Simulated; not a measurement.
# Ta3Ru2: the cost of one run

Method: DFT PBE, scalar-relativistic, plane waves, PAW.

## Step 1: The starting structure

The structure is hexagonal, space group P-6m2 (No. 187). The conventional cell has a = 2.799 Å, b = 2.799 Å, c = 22.699 Å, α = 90.00°, β = 90.00°, γ = 120.00°. Ta (site symmetry 3m) is surrounded by 12 Ta at 2.79 to 2.80 Å. Ta (site symmetry 3m) is surrounded by 9 Ta at 2.79 to 2.80 Å and 3 Ru at 2.79 Å. Around Ru (site symmetry 3m) lie 3 Ta at 2.79 Å and 9 Ru at 2.79 to 2.80 Å. Around Ru (site symmetry -6m2) lie 6 Ta at 2.79 Å and 6 Ru at 2.80 Å. Ru (site symmetry -6m2) is surrounded by 12 Ru at 2.79 to 2.80 Å.

As a file:

```cif
data_structure
_symmetry_space_group_name_H-M 'P-6m2'
_symmetry_Int_Tables_number 187
_cell_length_a 2.7992
_cell_length_b 2.7992
_cell_length_c 22.6994
_cell_angle_alpha 90.000
_cell_angle_beta 90.000
_cell_angle_gamma 120.000
_cell_volume 154.03
loop_
_atom_site_label
_atom_site_type_symbol
_atom_site_symmetry_multiplicity
_atom_site_Wyckoff_symbol
_atom_site_fract_x
_atom_site_fract_y
_atom_site_fract_z
_atom_site_occupancy
Ta1 Ta 2 i 0.66667 0.33333 0.30000 1
Ta2 Ta 2 h 0.33333 0.66667 0.20000 1
Ta3 Ta 2 h 0.33333 0.66667 0.40000 1
Ru1 Ru 2 i 0.66667 0.33333 0.10000 1
Ru2 Ru 1 f 0.66667 0.33333 0.50000 1
Ru3 Ru 1 c 0.33333 0.66667 0.00000 1
```


## Step 2: A first look at the guess

Input file input.yaml:

```yaml
crystal:
  lattice:
    - [2.79921831, 0.0, 0.0]
    - [-1.39960916, 2.42419417, 0.0]
    - [0.0, 0.0, 22.69939655]
  atoms:
    - { symbol: Ta, position: [0.66666667, 0.33333333, 0.3] }
    - { symbol: Ta, position: [0.66666667, 0.33333333, 0.7] }
    - { symbol: Ta, position: [0.33333333, 0.66666667, 0.2] }
    - { symbol: Ta, position: [0.33333333, 0.66666667, 0.4] }
    - { symbol: Ta, position: [0.33333333, 0.66666667, 0.6] }
    - { symbol: Ta, position: [0.33333333, 0.66666667, 0.8] }
    - { symbol: Ru, position: [0.66666667, 0.33333333, 0.1] }
    - { symbol: Ru, position: [0.66666667, 0.33333333, 0.5] }
    - { symbol: Ru, position: [0.66666667, 0.33333333, 0.9] }
    - { symbol: Ru, position: [0.33333333, 0.66666667, 0.0] }
basis:
  ecutwfc: 420
kpoints:
  mp_grid: { grid: [6, 6, 1] }
hamiltonian:
  xc: pbe
scf:
  occupations: { method: gaussian, width: 0.1 }
  lower_state_search: "off"
output:
  forces: true
  stress: true
  eigenvalues: true
```

Command:

```bash
$ dft run input.yaml --threads 4 --pin off --max-ram 8192MiB --backend cpu --events-out ev --progress --plain --runs-dir out
```

What time and memory should one allow on 4 threads of Arm Neoverse V1, shared host?

About 2.3 s, with a peak of 0.55 GiB.
